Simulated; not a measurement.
# CuI: stress in a strained cell

Aim: deform CuI (equal xx and yy strain of +2 %) and compute stress, forces and field gradients with LAPW, PAW and all-electron datasets made for the crystal.

Method: DFT PBEsol, scalar-relativistic.

### Step 1. The system as given

Symmetry: P6_3mc, No. 186, hexagonal system. The conventional cell has a = 4.310 Å, b = 4.310 Å, c = 7.090 Å, α = 90.00°, β = 90.00°, γ = 120.00°. Cu (site symmetry 3m) is surrounded by 4 I at 2.62 to 2.73 Å. Around I (site symmetry 3m) lie 4 Cu at 2.62 to 2.73 Å.

Coordinates:

```
CELL_PARAMETERS angstrom
4.31000 0.00000 0.00000
-2.15500 3.73257 0.00000
0.00000 0.00000 7.09000
ATOMIC_POSITIONS crystal
Cu 0.33333 0.66667 0.00000
Cu 0.66667 0.33333 0.50000
I 0.33333 0.66667 0.38500
I 0.66667 0.33333 0.88500
```

Atoms are numbered in the order of the input: Cu1, Cu2, I3, I4.

### Step 2. After the deformation

Space group P6_3mc before, P6_3mc after.

### Step 3. All-electron LAPW

Contents of input.yaml:

```yaml
crystal:
  lattice:
    - [4.3962002251, 0.0, 0.0]
    - [-2.1981001126, 3.807221075, 0.0]
    - [0.0, 0.0, 7.09]
  atoms:
    - { symbol: Cu, position: [0.3333333333, 0.6666666667, 0.0] }
    - { symbol: Cu, position: [0.6666666667, 0.3333333333, 0.5] }
    - { symbol: I, position: [0.3333333333, 0.6666666667, 0.385] }
    - { symbol: I, position: [0.6666666667, 0.3333333333, 0.885] }
kpoints:
  mp_grid: { grid: [11, 11, 6] }
  band_path:
    path:
      - [0.0, 0.0, 0.0]
      - [0.5, 0.0, 0.0]
      - [0.3333333333, 0.3333333333, 0.0]
      - [0.0, 0.0, 0.0]
      - [0.0, 0.0, 0.5]
      - [0.5, 0.0, 0.5]
      - [0.3333333333, 0.3333333333, 0.5]
      - [0.0, 0.0, 0.5]
      - [0.5, 0.0, 0.5]
    npoints: 5
scf:
  occupations: { method: fermi_dirac, width: 0.03 }
hamiltonian:
  xc: pbesol
  pseudopotentials: { kind: all_electron, lapw: { basis_error: 0.001 } }
output:
  forces: true
  stress: true
  eigenvalues: true
```

On the command line:

```
$ dft run input.yaml --threads 1 --pin off --max-ram 6144MiB --backend cpu --events-out ev --progress --plain --runs-dir out
```

Output, shortened:

```text
LAPW: plane waves up to 8.450 Å⁻¹, error target 1.0e-3 eV per atom; small_component_spin mean_spin; Cu in spheres of 1.322 Å, 19 of its electrons in bands, Dirac shells []; I in spheres of 1.344 Å, 25 of its electrons in bands, Dirac shells []
[...]
Pseudopotentials: kind: all_electron
Pseudopotential: Cu, LAPW, valence charge 19, Koelling and Harmon's equation, gaussian nucleus
Pseudopotential: I, LAPW, valence charge 25, Koelling and Harmon's equation, gaussian nucleus
Functional definition: PBEsol
[...]
Crystal: 4 atoms, lattice volume = 118.668 Å³
Basis set: ecut = 272.0649669362087 eV, 1213 PW (Γ), exchange–correlation at level 2
Bands: 53, of which v1, the nominal top of the filled ones, is band 44 counted from 1 (43 counted from 0)
Symmetry: 12 space group operations
Space group: P63mc (ITA 186), of the structure as read, at distance tolerance 4.9e-5 Å
k-points: 64 of 726 (time reversal used)
[...]
SCF iter   1: F=—  HF=-477119.046798 eV  |F-HF|=—  |Δ(HF+E_count)|=         —  Δρ=1.54e-2  dr2=2.68e-1  ethr=3.03e-4  ⟨swp⟩=2.8  Hψ=22764  notcnv=0
[...]
the basis was enlarged: its passes take 163.0 KiB over the memory plan, 1 of 1 planned eigensolver slots
[...]
SCF iter  11: F=-477118.600240 eV  HF=-477118.600240 eV  |F-HF|=2.85e-9  |Δ(HF+E_count)|=   2.97e-9  Δρ=8.55e-7  dr2=1.64e-9  ethr=2.04e-11  ⟨swp⟩=3.0  Hψ=10828  notcnv=0
[...]
NSCF: frozen V_eff on 41 k-points
SCF converged after 11 iterations
Free energy (F): -477118.600240 eV
[...]
E sigma→0 (E₀):  -477118.600240 eV
Fermi energy:    8.673371 eV
[...]
--- Forces (eV/Å), atoms counted from 1 ---
  atom   1  Cu     0.00000000     0.00000000     0.07909567
  atom   2  Cu     0.00000000    -0.00000000     0.07909567
  atom   3  I      0.00000000     0.00000000    -0.07909674
  atom   4  I     -0.00000000     0.00000000    -0.07909674
[...]
--- Stress (GPa, compression-positive) ---
       -4.524841      -0.000000       0.000000
       -0.000000      -4.524841       0.000000
        0.000000       0.000000      -4.038223
  P = ⅓ Tr σ = -4.3626 GPa (-43.626 kbar)
--- Band table (eV; the first three rows and the last of 64) ---
[...]
```

Run time: 4.6 min. Hardware: 1 thread of Arm Neoverse V2, shared host; peak memory 0.74 GiB.

This run gives: pressure -4.36 GPa; gap 0.91 eV, direct at Γ; largest force 0.079 eV/Å.

### Step 4. PAW on the default files

Contents of input.yaml:

```yaml
crystal:
  lattice:
    - [4.3962002251, 0.0, 0.0]
    - [-2.1981001126, 3.807221075, 0.0]
    - [0.0, 0.0, 7.09]
  atoms:
    - { symbol: Cu, position: [0.3333333333, 0.6666666667, 0.0] }
    - { symbol: Cu, position: [0.6666666667, 0.3333333333, 0.5] }
    - { symbol: I, position: [0.3333333333, 0.6666666667, 0.385] }
    - { symbol: I, position: [0.6666666667, 0.3333333333, 0.885] }
kpoints:
  mp_grid: { grid: [11, 11, 6] }
scf:
  occupations: { method: fermi_dirac, width: 0.03 }
hamiltonian:
  xc: pbesol
  pseudopotentials: { kind: paw }
output:
  forces: true
  stress: true
  eigenvalues: true
  efg: { contact_densities: true }
```

On the command line:

```
$ dft run input.yaml --threads 1 --pin off --max-ram 6144MiB --backend cpu --events-out ev --progress --plain --runs-dir out
```

Output, shortened:

```text
I: output.efg is read without spin–orbit coupling, which moves field gradients at and beside such atoms by some per cent and up to a factor of two; PAW files take it under magnetization.noncollinear and magnetization.spin_orbit
[...]
Pseudopotentials: kind: paw
Pseudopotential: Cu, paw, valence charge 19, recommended cutoff 420 eV (normal)
Pseudopotential: I, paw, valence charge 17, recommended cutoff 420 eV (normal)
[... 1 set-up line as earlier in the session ...]
[...]
Crystal: 4 atoms, lattice volume = 118.668 Å³
Basis set: ecut = 420 eV, 2321 PW (Γ), exchange–correlation on 60×60×96 points (8 copies of the dense FFT grid, shifted against one another)
Bands: 44, of which v1, the nominal top of the filled ones, is band 36 counted from 1 (35 counted from 0)
[... 2 set-up lines as earlier in the session ...]
[...]
--- Stress (GPa, compression-positive) ---
       -4.536840      -0.000000       0.000000
       -0.000000      -4.536840       0.000000
        0.000000       0.000000      -4.050131
  P = ⅓ Tr σ = -4.3746 GPa (-43.746 kbar)
--- PAW observables at the nuclei: V_zz in 10²¹ V/m², potentials from the cell's mean, atoms counted from 1 ---
  atom   1  Cu V_zz =    +0.322797   η = 0.0000   by run symmetry: allowed
            electrostatic potential = -3754.272178 V   contact ρ = 147236.194934 e/Å³
  atom   2  Cu V_zz =    +0.322797   η = 0.0000   by run symmetry: allowed
            electrostatic potential = -3754.272178 V   contact ρ = 147236.194934 e/Å³
  atom   3  I  V_zz =    -3.500842   η = 0.0000   by run symmetry: allowed
            electrostatic potential = -8886.687390 V   contact ρ = 1601675.276475 e/Å³
  atom   4  I  V_zz =    -3.500842   η = 0.0000   by run symmetry: allowed
            electrostatic potential = -8886.687390 V   contact ρ = 1601675.276475 e/Å³
--- Band table (eV; the first three rows and the last of 64) ---
[...]
```

It took 36 s on 1 thread of Arm Neoverse V2, shared host; peak memory 0.51 GiB.

Result: pressure -4.37 GPa; gap on the k mesh 0.91 eV; largest force 0.079 eV/Å; Vzz Cu1 0.32 (η = 0.00), I3 -3.50 (η = 0.00) (10²¹ V/m²).

### Step 5. All-electron PAW on datasets made for the crystal

Edit input.yaml of step 4 so:

```diff
@@ -16,3 +16,3 @@
   xc: pbesol
-  pseudopotentials: { kind: paw }
+  pseudopotentials: { kind: all_electron, datasets: crystal }
 output:
```

On the command line:

```
$ dft run input.yaml --threads 1 --pin off --max-ram 6144MiB --backend cpu --events-out ev --progress --plain --runs-dir out
```

Output:

```text
hamiltonian.pseudopotentials.datasets: crystal makes datasets for this crystal and solves the spheres of its atoms anew in each pass: cutoff 220.0 eV, the density's 880.0 eV; for an error of 0.50 meV an atom under PBE, 2.0 meV for the cell; an energy difference from a run of another recipe may be off by several times the error for the cell, under r2SCAN by more, where some 0.1 meV an atom stays at smaller errors; Cu in spheres of 1.376 Å, 11 of its electrons in bands, 8 on its site; I in spheres of 1.286 Å, 7 of its electrons in bands, 10 on its site; only band paths and densities of states list, in semicore columns, the levels of the semicore shells that are solved separately: 3s of Cu, 3p of Cu, 4d of I
I: output.efg is read without spin–orbit coupling, which moves field gradients at and beside such atoms by some per cent and up to a factor of two; PAW files take it under magnetization.noncollinear and magnetization.spin_orbit
Engine: dft
[... 1 set-up line as earlier in the session ...]
Pseudopotential: Cu, paw, valence charge 19, recommended cutoff 220 eV (normal), Koelling and Harmon's equation, gaussian nucleus
Pseudopotential: I, paw, valence charge 17, recommended cutoff 220 eV (normal), Koelling and Harmon's equation, gaussian nucleus
[... 1 set-up line as earlier in the session ...]
  exchange = pbesol_x
  correlation = pbesol_c
Crystal: 4 atoms, lattice volume = 118.668 Å³
Basis set: ecut = 220 eV, 881 PW (Γ), exchange–correlation on 48×48×72 points (8 copies of the dense FFT grid, shifted against one another)
Bands: 22, of which v1, the nominal top of the filled ones, is band 18 counted from 1 (17 counted from 0)
[... 2 set-up lines as earlier in the session ...]
k-points: 64 of 726 (time reversal used)
Non-local potential: Cu, projectors of the file, l = 0: 1, l = 1: 1, l = 2: 2
Non-local potential: I, projectors of the file, l = 0: 1, l = 1: 1
PAW form: soft (Blöchl's): semilocal exchange-correlation on the pseudo side does not see the compensation charge
PAW one-centre angular grid: Cu, 590 points (default); XC on its mesh's 1925 points in the sphere
PAW one-centre angular grid: I, 110 points (default); XC on its mesh's 1835 points in the sphere
Initial density: superposition of atomic densities (neutral atoms: chi_scale 0, normalization atom)
Initial wavefunctions: pseudopotential atomic-orbital guess
Functional: x = pbesol(κ = 0.804, μ = 0.12345679012345678), c = pbesol(β = 0.046)
iter 1 solved again at ethr=7.17e-3 eV; its pass at ethr=1.00e-1 eV (dr2=2.58e0 eV) is discarded
SCF iter   1: F=—  HF=-477118.898613 eV  |F-HF|=—  |Δ(HF+E_count)|=         —  Δρ=3.72e-2  dr2=1.72e0  ethr=7.17e-3  ⟨swp⟩=4.6  Hψ=8171  notcnv=0
preconditioner: auto → Resta (q_TF=auto, 2.236 Å⁻¹)  ε∞=10.2  [insulator: Δε(μ)=0.184 eV  Ē_g=6.760 eV  σ=0.030 eV  W_gap=0.88  n_scr=22 (ndim 8)  ℏωp=20.5 eV  f_vac=0.030  D(μ)=0.02/eV (n_scr^D=0)  ε∞_Penn≈10.2]
SCF iter   2: F=—  HF=-477119.064263 eV  |F-HF|=—  |Δ(HF+E_count)|=   1.66e-1  Δρ=1.52e-2  dr2=2.92e-1  ethr=4.77e-3  ⟨swp⟩=4.0  Hψ=4253  notcnv=0  defer=1
SCF iter   3: F=—  HF=-477118.634676 eV  |F-HF|=—  |Δ(HF+E_count)|=   4.30e-1  Δρ=1.21e-2  dr2=1.63e-1  ethr=8.11e-4  ⟨swp⟩=4.2  Hψ=4505  notcnv=0  defer=3
iter 4 solved again at ethr=2.86e-5 eV; its pass at ethr=4.53e-4 eV (dr2=1.03e-2 eV) is discarded
SCF iter   4: F=—  HF=-477118.598954 eV  |F-HF|=—  |Δ(HF+E_count)|=   3.57e-2  Δρ=2.66e-3  dr2=8.49e-3  ethr=2.86e-5  ⟨swp⟩=3.4  Hψ=6362  notcnv=0  defer=9
eigensolver tolerance schedule: the retry pair's looser diagonalisation over-reported the residual by 0.21 of it (diagonalisation noise at 0.23 of the residual, at the tolerance the schedule requests for it); recorded, not acted on — ethr = c·dr2/N_el stays at c = 1.0e-1
SCF iter   5: F=—  HF=-477118.599212 eV  |F-HF|=—  |Δ(HF+E_count)|=   2.58e-4  Δρ=1.08e-3  dr2=1.53e-3  ethr=2.36e-5  ⟨swp⟩=2.8  Hψ=2700  notcnv=0  defer=7
SCF iter   6: F=—  HF=-477118.601700 eV  |F-HF|=—  |Δ(HF+E_count)|=   2.49e-3  Δρ=8.21e-4  dr2=1.09e-3  ethr=4.25e-6  ⟨swp⟩=4.1  Hψ=4475  notcnv=0  defer=6
SCF iter   7: F=—  HF=-477118.601586 eV  |F-HF|=—  |Δ(HF+E_count)|=   1.13e-4  Δρ=3.22e-4  dr2=2.29e-4  ethr=3.03e-6  ⟨swp⟩=2.2  Hψ=2614  notcnv=0  defer=3
SCF iter   8: F=—  HF=-477118.601634 eV  |F-HF|=—  |Δ(HF+E_count)|=   4.75e-5  Δρ=1.93e-4  dr2=5.16e-5  ethr=6.35e-7  ⟨swp⟩=4.0  Hψ=3819  notcnv=0  defer=2
SCF iter   9: F=—  HF=-477118.601629 eV  |F-HF|=—  |Δ(HF+E_count)|=   5.10e-6  Δρ=1.04e-4  dr2=1.31e-5  ethr=1.43e-7  ⟨swp⟩=2.0  Hψ=2572  notcnv=0
SCF iter  10: F=—  HF=-477118.601628 eV  |F-HF|=—  |Δ(HF+E_count)|=   2.07e-7  Δρ=1.33e-5  dr2=4.58e-7  ethr=3.64e-8  ⟨swp⟩=3.9  Hψ=3582  notcnv=0
SCF iter  11: F=—  HF=-477118.601629 eV  |F-HF|=—  |Δ(HF+E_count)|=   4.66e-7  Δρ=4.20e-6  dr2=4.30e-8  ethr=1.27e-9  ⟨swp⟩=3.0  Hψ=3359  notcnv=0
SCF iter  12: F=—  HF=-477118.601669 eV  |F-HF|=—  |Δ(HF+E_count)|=   4.02e-5  Δρ=1.36e-5  dr2=5.58e-8  ethr=1.19e-10  ⟨swp⟩=4.0  Hψ=4490  notcnv=0
SCF iter  13: F=—  HF=-477118.601674 eV  |F-HF|=—  |Δ(HF+E_count)|=   5.35e-6  Δρ=7.24e-5  dr2=5.99e-6  ethr=1.19e-10  ⟨swp⟩=5.1  Hψ=5451  notcnv=0
SCF iter  14: F=—  HF=-477118.601670 eV  |F-HF|=—  |Δ(HF+E_count)|=   4.80e-6  Δρ=2.56e-5  dr2=6.45e-7  ethr=1.19e-10  ⟨swp⟩=5.3  Hψ=5595  notcnv=0
SCF iter  15: F=—  HF=-477118.601669 eV  |F-HF|=—  |Δ(HF+E_count)|=   3.75e-7  Δρ=8.04e-6  dr2=7.09e-8  ethr=1.19e-10  ⟨swp⟩=4.0  Hψ=4322  notcnv=0
SCF iter  16: F=-477118.601669 eV  HF=-477118.601669 eV  |F-HF|=3.43e-9  |Δ(HF+E_count)|=   2.91e-8  Δρ=1.44e-6  dr2=2.81e-9  ethr=1.19e-10  ⟨swp⟩=3.4  Hψ=3297  notcnv=0
SCF 1 converged in 16 iterations: F = -477118.601661 eV  dr2 = 2.81e-9
  Residual-converged pass: ⟨swp⟩=4.0  Hψ=3712  notcnv=0  max |occ|·‖R‖ = 6.7e-6 eV (tolerance 6.7e-6 eV)  dr2=2.69e-9  dr2_onsite=2.32e-9  max |Δocc| = 5.2e-12
SCF converged after 16 iterations
Free energy (F): -477118.601661 eV
Harris-Foulkes:  -477118.601661 eV  (|F-HF|=3.43e-9)
Internal energy: -477118.601661 eV  (E = F + TS)
E sigma→0 (E₀):  -477118.601661 eV
Past the cutoff: the bands carry plane waves up to 1.75 times it, of which those up to 1.5 times it add -0.000528 eV an atom, each by itself; the spheres take 0.000481 eV an atom off the energy for waves past 1.75 times it
By the cutoff:   a pressure is off by up to 0.007 GPa (1.2 times the spheres' own share and the shells' term, over an atom's volume, and 0.004 GPa: a bound that held against runs at twice the plane waves)
Past the cutoffs: a stress includes 0.0046 GPa for waves and charges beyond them, in addition to the slope of what the spheres take
In the spheres:  the bands' charges fall short by 7.2e-7 e at most (sound up to 1e-3), those of shells solved beside the bands by 2.9e-7 e (sound up to 5e-4)
Fermi energy:    8.673404 eV
--- Per-component energies (eV) ---
  The terms above E_closure are by the made datasets' own strengths, without shells solved beside the bands.
--- Forces (eV/Å), atoms counted from 1 ---
  atom   1  Cu     0.00000000     0.00000000     0.07914601
  atom   2  Cu    -0.00000000    -0.00000000     0.07914601
  atom   3  I     -0.00000000     0.00000000    -0.07914943
  atom   4  I      0.00000000     0.00000000    -0.07914943
  max |Σ_I F_I| component: 6.84e-6 eV/Å
--- Stress (GPa, compression-positive) ---
       -4.526584      -0.000000      -0.000000
       -0.000000      -4.526584       0.000000
       -0.000000       0.000000      -4.040601
  P = ⅓ Tr σ = -4.3646 GPa (-43.646 kbar)
  It holds what live shells' own plane waves past their cutoff add
--- PAW observables at the nuclei: V_zz in 10²¹ V/m², potentials from the cell's mean, atoms counted from 1 ---
  atom   1  Cu V_zz =    +0.315265   η = 0.0000   by run symmetry: allowed
            electrostatic potential = -3752.802286 V   contact ρ = 147306.538462 e/Å³
  atom   2  Cu V_zz =    +0.315265   η = 0.0000   by run symmetry: allowed
            electrostatic potential = -3752.802286 V   contact ρ = 147306.538462 e/Å³
  atom   3  I  V_zz =    -3.513681   η = 0.0000   by run symmetry: allowed
            electrostatic potential = -8884.688467 V   contact ρ = 1601469.367715 e/Å³
  atom   4  I  V_zz =    -3.513681   η = 0.0000   by run symmetry: allowed
            electrostatic potential = -8884.688467 V   contact ρ = 1601469.367715 e/Å³
--- Band table (eV; the first three rows and the last of 64) ---
  k-point 0: bands = ["-5.5428", "-5.0608", "3.0321", "4.7118", "4.7118", "4.7778", "4.7778", "4.9499", "6.5151", "6.5151", "6.6192", "6.6192", "6.6664", "7.6232", "7.6232", "8.0866", "8.1973", "8.1973", "9.1047", "9.9053"]
  k-point 1: bands = ["-5.5136", "-5.0967", "3.1434", "4.7151", "4.7151", "4.7722", "4.7722", "4.7965", "6.5245", "6.5245", "6.6151", "6.6151", "6.7202", "7.6563", "7.6563", "7.7937", "8.1535", "8.1535", "9.5225", "9.9566"]
  k-point 2: bands = ["-5.4318", "-5.1917", "3.4557", "4.4008", "4.7249", "4.7249", "4.7579", "4.7579", "6.5486", "6.5486", "6.6015", "6.6015", "6.8721", "7.4057", "7.7508", "7.7508", "8.0379", "8.0379", "10.0861", "10.0967"]
  k-point 63: bands = ["-4.9561", "-4.9561", "3.1165", "3.1165", "4.0979", "4.0979", "4.9235", "4.9235", "6.4714", "6.4714", "6.6208", "6.6208", "6.7294", "6.7294", "6.8569", "6.8569", "7.2887", "7.2887", "11.3867", "11.3867"]
```

Wall time 55 s (1 thread of Arm Neoverse V2, shared host); peak memory 0.8 GiB.

This run gives: pressure -4.36 GPa; gap on the k mesh 0.91 eV; largest force 0.079 eV/Å; Vzz Cu1 0.32 (η = 0.00), I3 -3.51 (η = 0.00) (10²¹ V/m²).

### Step 6. Side by side

Stress (GPa, compression positive):

| method | xx | yy | zz | yz | xz | xy |
| --- | --- | --- | --- | --- | --- | --- |
| LAPW | -4.52 | -4.52 | -4.04 | 0.00 | 0.00 | 0.00 |
| PAW | -4.54 | -4.54 | -4.05 | 0.00 | 0.00 | 0.00 |
| crystal datasets | -4.53 | -4.53 | -4.04 | 0.00 | 0.00 | 0.00 |

Forces (eV/Å):

```
atom  LAPW x  LAPW y  LAPW z  PAW x  PAW y   PAW z  crystal datasets x  crystal datasets y  crystal datasets z
 Cu1   0.000   0.000   0.079  0.000  0.000   0.079               0.000               0.000               0.079
 Cu2   0.000   0.000   0.079  0.000  0.000   0.079               0.000               0.000               0.079
  I3   0.000   0.000  -0.079  0.000  0.000  -0.079               0.000               0.000              -0.079
  I4   0.000   0.000  -0.079  0.000  0.000  -0.079               0.000               0.000              -0.079
```

```
          method  pressure (GPa)  gap on the k mesh (eV)  largest force (eV/Å)  Vzz Cu1 (10²¹ V/m²)  Vzz I3 (10²¹ V/m²)  SCF cycles, all passes
            LAPW           -4.36                    0.91                 0.079                    –                   –                      11
             PAW           -4.37                    0.91                 0.079                 0.32               -3.50                       8
crystal datasets           -4.36                    0.91                 0.079                 0.32               -3.51                      16
```

### Step 7. Results

```
                                 quantity                                              value
                                 pressure  LAPW -4.36, PAW -4.37, crystal datasets -4.36 GPa
largest shear or deviatoric stress (LAPW)                                           0.32 GPa
```

**Reading.** The largest part of the stress beyond the pressure is 0.32 GPa in size, in the zz component; the atoms are carried along and not relaxed. No run of the undeformed cell stands beside it, so the pressure holds what the given cell had before the change. PAW: stress within 0.01 GPa of LAPW, forces within 1 meV/Å. Crystal datasets: stress within 0.01 GPa of LAPW, forces within 1 meV/Å. Spin-orbit coupling is left out, though the cell holds I; in elements this heavy it can shift bands and gaps by tenths of an eV.
